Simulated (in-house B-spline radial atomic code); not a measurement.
**Fr⁴⁸⁺: excited configurations**

Aim: the energies of several excited configurations of Fr⁴⁸⁺ above a reference configuration, each from its own self-consistent run.

The numbers are computed with in-house B-spline radial atomic code version 1 (Dirac-Hartree-Fock, average of configuration, Fermi nucleus, basis-set limit), except any that are marked as measured or tabulated.

## (1) Starting point

| Quantity | Value |
| --- | --- |
| element | francium (Z = 87) |
| charge | +48 |
| electrons | 39 |
| configuration | [Kr] 4d3 |
| Hamiltonian | Dirac-Coulomb |
| nucleus | Fermi, rms radius 5.695 fm |

The outer shells:

[Kr] 4d3
```
[Kr] core
4d [↑ ][↑ ][↑ ][  ][  ]
```

The boxes draw the filling by Hund's rule, which heavy ions in jj coupling don't follow; these runs average over all states of the configuration.

Settings, as recorded:

```ini
Z = 87
electrons = 39.0
configuration = [Kr] 4d3
hamiltonian = dirac
method = hf
spin_polarised = False
nucleus = fermi
rms_radius = 5.6951
mass_number = 223
atomic_mass = 223.019734241
speed_of_light = 137.035999084
```

From the earlier run of the reference: total energy -22692.445978 hartree. Levels, eight at most:

```csv
orbital,occupation,energy (eV),<r> (bohr)
3p3/2,4,-6031.62,0.1648
3d3/2,4,-5520.15,0.1427
3d5/2,6,-5377.33,0.1476
4s1/2,2,-3224.36,0.3208
4p1/2,2,-3071.98,0.3168
4p3/2,4,-2852.04,0.3408
4d3/2,1.2,-2636.22,0.3282
4d5/2,1.8,-2591.11,0.3350
```

## (2) Configuration [Ar] 3d9 4s2 4p6 4d3 8d1

Settings: those of step 1 with these lines changed.

```diff
@@ -2,3 +2,3 @@
 electrons = 39.0
-configuration = [Kr] 4d3
+configuration = [Ar] 3d9 4s2 4p6 4d3 8d1
 hamiltonian = dirac
```

From the run's result record (rounded, not every field):

```text
status: converged
iterations: 8
energy [hartree]: {"total": -22513.857183, "kinetic": 27124.6924602, "nuclear": -53798.1591162, "coulomb": 4473.00795639, "exact_exchange": -313.398483449}
breit [hartree]: {"gaunt": 33.10836, "retardation": -3.441651, "frequency_dependence": -0.7665562}
qed [hartree]: {"self_energy": 26.76953, "uehling": -6.14702, "wichmann_kroll": 0.3059795}
recoil [hartree]: 0.03413993
total_with_corrections [hartree]: -22463.9944051
orbitals [hartree, bohr; first row names the columns]:
  - ["name", "occ", "eps", "<r>"]
  - ["1s1/2", 2.0, -3837.3086, 0.014803]
  - ["2s1/2", 2.0, -784.99226, 0.061384]
  - ["2p1/2", 2.0, -758.13363, 0.050117]
  - ["2p3/2", 4.0, -650.91595, 0.059588]
  - ["3s1/2", 2.0, -263.1902, 0.15719]
  - ["3p1/2", 2.0, -251.34803, 0.14803]
  - ["3p3/2", 4.0, -225.82058, 0.16402]
  - ["3d3/2", 3.6, -207.5901, 0.14183]
  - ["3d5/2", 5.4, -202.27284, 0.14662]
  - ["4s1/2", 2.0, -121.03048, 0.31827]
  - ["4p1/2", 2.0, -115.46999, 0.31391]
  - ["4p3/2", 4.0, -107.21066, 0.33763]
  - ["4d3/2", 1.2, -99.387463, 0.32437]
  - ["4d5/2", 1.8, -97.682208, 0.33105]
  - ["8d3/2", 0.4, -20.916176, 1.699]
  - ["8d5/2", 0.6, -20.75918, 1.7123]
sum_r [bohr^k]: {"-1": 618.4641, "1": 8.366875, "2": 5.087353}
energy_minus_base [hartree]: 178.588795
energy_minus_base_with_corrections [hartree]: 178.378529
```

It took 0.66 s on 1 thread, shared host.

energy_minus_base is the energy less that of the reference run.

## (3) [Kr] 4d2 8s1

Settings: those of step 2 with these lines changed.

```diff
@@ -2,3 +2,3 @@
 electrons = 39.0
-configuration = [Ar] 3d9 4s2 4p6 4d3 8d1
+configuration = [Kr] 4d2 8s1
 hamiltonian = dirac
```

Result record:

```text
status: converged
iterations: 8
energy [hartree]: {"total": -22619.497793, "kinetic": 27230.5989057, "nuclear": -54085.1560251, "coulomb": 4556.39002742, "exact_exchange": -321.330701068}
breit [hartree]: {"gaunt": 33.2968, "retardation": -3.460317, "frequency_dependence": -0.7659828}
qed [hartree]: {"self_energy": 26.768, "uehling": -6.14678, "wichmann_kroll": 0.3059619}
recoil [hartree]: 0.03416258
total_with_corrections [hartree]: -22569.465944
orbitals [hartree, bohr; first row names the columns]:
  - ["name", "occ", "eps", "<r>"]
  - ["1s1/2", 2.0, -3833.9826, 0.014802]
  - ["2s1/2", 2.0, -781.79654, 0.061407]
  - ["2p1/2", 2.0, -754.88945, 0.050137]
  - ["2p3/2", 4.0, -647.73013, 0.059623]
  - ["3s1/2", 2.0, -261.2429, 0.15763]
  - ["3p1/2", 2.0, -249.33965, 0.14851]
  - ["3p3/2", 4.0, -223.99677, 0.1646]
  - ["3d3/2", 4.0, -205.26209, 0.14257]
  - ["3d5/2", 6.0, -199.99757, 0.14741]
  - ["4s1/2", 2.0, -120.26373, 0.31968]
  - ["4p1/2", 2.0, -114.64158, 0.31553]
  - ["4p3/2", 4.0, -106.48339, 0.33937]
  - ["4d3/2", 0.8, -98.682511, 0.32639]
  - ["4d5/2", 1.2, -97.004994, 0.33307]
  - ["8s1/2", 1.0, -22.898541, 1.6073]
sum_r [bohr^k]: {"-1": 621.7629, "1": 8.11267, "2": 4.618794}
energy_minus_base [hartree]: 72.9481854
energy_minus_base_with_corrections [hartree]: 72.9069901
```

Wall time 1.1 s (1 thread, shared host).

## (4) [Ar] 3d10 4s2 4p5 4d3 7s1

Settings: those of step 3 with these lines changed.

```diff
@@ -2,3 +2,3 @@
 electrons = 39.0
-configuration = [Kr] 4d2 8s1
+configuration = [Ar] 3d10 4s2 4p5 4d3 7s1
 hamiltonian = dirac
```

Result record:

```text
status: converged
iterations: 8
energy [hartree]: {"total": -22615.8207829, "kinetic": 27218.0945496, "nuclear": -54078.8504516, "coulomb": 4563.81285464, "exact_exchange": -318.87773551}
breit [hartree]: {"gaunt": 33.21656, "retardation": -3.449842, "frequency_dependence": -0.7597033}
qed [hartree]: {"self_energy": 26.7573, "uehling": -6.146637, "wichmann_kroll": 0.3059304}
recoil [hartree]: 0.03414993
total_with_corrections [hartree]: -22565.8630301
orbitals [hartree, bohr; first row names the columns]:
  - ["name", "occ", "eps", "<r>"]
  - ["1s1/2", 2.0, -3833.9604, 0.014802]
  - ["2s1/2", 2.0, -781.52426, 0.061403]
  - ["2p1/2", 2.0, -754.63729, 0.050137]
  - ["2p3/2", 4.0, -647.45266, 0.059624]
  - ["3s1/2", 2.0, -260.95429, 0.15765]
  - ["3p1/2", 2.0, -249.0281, 0.14867]
  - ["3p3/2", 4.0, -223.69501, 0.16483]
  - ["3d3/2", 4.0, -204.98936, 0.14258]
  - ["3d5/2", 6.0, -199.72703, 0.14743]
  - ["4s1/2", 2.0, -119.86852, 0.31975]
  - ["4p1/2", 1.6667, -114.45532, 0.31543]
  - ["4p3/2", 3.3333, -106.31107, 0.3392]
  - ["4d3/2", 1.2, -98.357074, 0.32653]
  - ["4d5/2", 1.8, -96.682855, 0.33319]
  - ["7s1/2", 1.0, -30.842855, 1.1945]
sum_r [bohr^k]: {"-1": 621.6904, "1": 7.700032, "2": 3.332313}
energy_minus_base [hartree]: 76.6251956
energy_minus_base_with_corrections [hartree]: 76.509904
```

Wall time 0.59 s (1 thread, shared host).

## (5) [Ar] 3d10 4s2 4p5 4d3 7g1

Settings: those of step 4 with these lines changed.

```diff
@@ -2,3 +2,3 @@
 electrons = 39.0
-configuration = [Ar] 3d10 4s2 4p5 4d3 7s1
+configuration = [Ar] 3d10 4s2 4p5 4d3 7g1
 hamiltonian = dirac
```

Result record:

```text
status: converged
iterations: 8
energy [hartree]: {"total": -22610.088995, "kinetic": 27208.5685409, "nuclear": -54061.9670075, "coulomb": 4562.07353892, "exact_exchange": -318.764067307}
breit [hartree]: {"gaunt": 33.19811, "retardation": -3.447317, "frequency_dependence": -0.759968}
qed [hartree]: {"self_energy": 26.74112, "uehling": -6.142962, "wichmann_kroll": 0.3057565}
recoil [hartree]: 0.0341468
total_with_corrections [hartree]: -22560.1601106
orbitals [hartree, bohr; first row names the columns]:
  - ["name", "occ", "eps", "<r>"]
  - ["1s1/2", 2.0, -3834.0858, 0.014802]
  - ["2s1/2", 2.0, -781.59776, 0.061403]
  - ["2p1/2", 2.0, -754.72579, 0.050136]
  - ["2p3/2", 4.0, -647.53345, 0.059622]
  - ["3s1/2", 2.0, -260.97893, 0.15765]
  - ["3p1/2", 2.0, -249.06313, 0.14866]
  - ["3p3/2", 4.0, -223.72465, 0.16481]
  - ["3d3/2", 4.0, -205.02826, 0.14257]
  - ["3d5/2", 6.0, -199.76406, 0.14741]
  - ["4s1/2", 2.0, -119.87198, 0.31979]
  - ["4p1/2", 1.6667, -114.4669, 0.31544]
  - ["4p3/2", 3.3333, -106.32329, 0.33921]
  - ["4d3/2", 1.2, -98.372158, 0.32653]
  - ["4d5/2", 1.8, -96.6979, 0.33319]
  - ["7g7/2", 0.44444, -25.128491, 1.2539]
  - ["7g9/2", 0.55556, -25.097028, 1.2559]
sum_r [bohr^k]: {"-1": 621.4963, "1": 7.760379, "2": 3.528055}
energy_minus_base [hartree]: 82.3569835
energy_minus_base_with_corrections [hartree]: 82.2128235
```

It took 0.78 s on 1 thread, shared host.

## (6) Configuration [Ar] 3d9 4s2 4p6 4d3 6g1

Settings: those of step 5 with these lines changed.

```diff
@@ -2,3 +2,3 @@
 electrons = 39.0
-configuration = [Ar] 3d10 4s2 4p5 4d3 7g1
+configuration = [Ar] 3d9 4s2 4p6 4d3 6g1
 hamiltonian = dirac
```

Result record:

```text
status: converged
iterations: 8
energy [hartree]: {"total": -22527.3637423, "kinetic": 27137.9045448, "nuclear": -53847.9622697, "coulomb": 4496.14491599, "exact_exchange": -313.450933362}
breit [hartree]: {"gaunt": 33.09987, "retardation": -3.440051, "frequency_dependence": -0.7664921}
qed [hartree]: {"self_energy": 26.76921, "uehling": -6.147014, "wichmann_kroll": 0.3059791}
recoil [hartree]: 0.03419477
total_with_corrections [hartree]: -22477.5080498
orbitals [hartree, bohr; first row names the columns]:
  - ["name", "occ", "eps", "<r>"]
  - ["1s1/2", 2.0, -3836.7356, 0.014803]
  - ["2s1/2", 2.0, -784.40349, 0.061383]
  - ["2p1/2", 2.0, -757.54922, 0.050116]
  - ["2p3/2", 4.0, -650.32743, 0.059586]
  - ["3s1/2", 2.0, -262.56352, 0.15719]
  - ["3p1/2", 2.0, -250.7244, 0.14802]
  - ["3p3/2", 4.0, -225.19314, 0.16401]
  - ["3d3/2", 3.6, -206.96901, 0.14182]
  - ["3d5/2", 5.4, -201.6503, 0.14661]
  - ["4s1/2", 2.0, -120.42235, 0.31839]
  - ["4p1/2", 2.0, -114.86192, 0.31404]
  - ["4p3/2", 4.0, -106.61172, 0.3378]
  - ["4d3/2", 1.2, -98.78521, 0.32457]
  - ["4d5/2", 1.8, -97.082252, 0.33127]
  - ["6g7/2", 0.44444, -34.35698, 0.85948]
  - ["6g9/2", 0.55556, -34.307056, 0.86138]
sum_r [bohr^k]: {"-1": 619.0365, "1": 7.52203, "2": 2.662019}
energy_minus_base [hartree]: 165.082236
energy_minus_base_with_corrections [hartree]: 164.864884
```

Run time: 0.73 s. Hardware: 1 thread, shared host.

## (7) The excitation energies

| net move | configuration | energy above the reference (eV) | with Breit, QED, recoil (eV) | largest <r> (bohr) |
| --- | --- | --- | --- | --- |
| 4d → 8s | [Kr] 4d2 8s1 | 1985.02 | 1983.90 | 1.61 |
| 4p → 7s | [Ar] 3d10 4s2 4p5 4d3 7s1 | 2085.08 | 2081.94 | 1.19 |
| 4p → 7g | [Ar] 3d10 4s2 4p5 4d3 7g1 | 2241.05 | 2237.12 | 1.26 |
| 3d → 6g | [Ar] 3d9 4s2 4p6 4d3 6g1 | 4492.12 | 4486.20 | 0.861 |
| 3d → 8d | [Ar] 3d9 4s2 4p6 4d3 8d1 | 4859.65 | 4853.93 | 1.71 |

Quantum defects of the promoted electron, δ = n − ζ/√(−2ε) with ζ = 49 and ε its orbital energy in hartree:

| promotion | δ |
| --- | --- |
| 4d → 8s | 0.759 |
| 4p → 7s | 0.761 |
| 4p → 7g | 0.086 |
| 3d → 6g | 0.086 |
| 3d → 8d | 0.407 |

What this shows: The energies run from 1985.02 eV (4d → 8s) to 4859.65 eV (3d → 8d). Koopmans' estimate of the ionisation threshold is 2591.11 eV; 2 configurations exceed it by over 2 % and could autoionise. Two partly filled shells share a symmetry and can mix in the average, which may lower the energy, for: 3d → 6g; 3d → 8d. These are averages over configurations, without correlation, not spectroscopic levels.
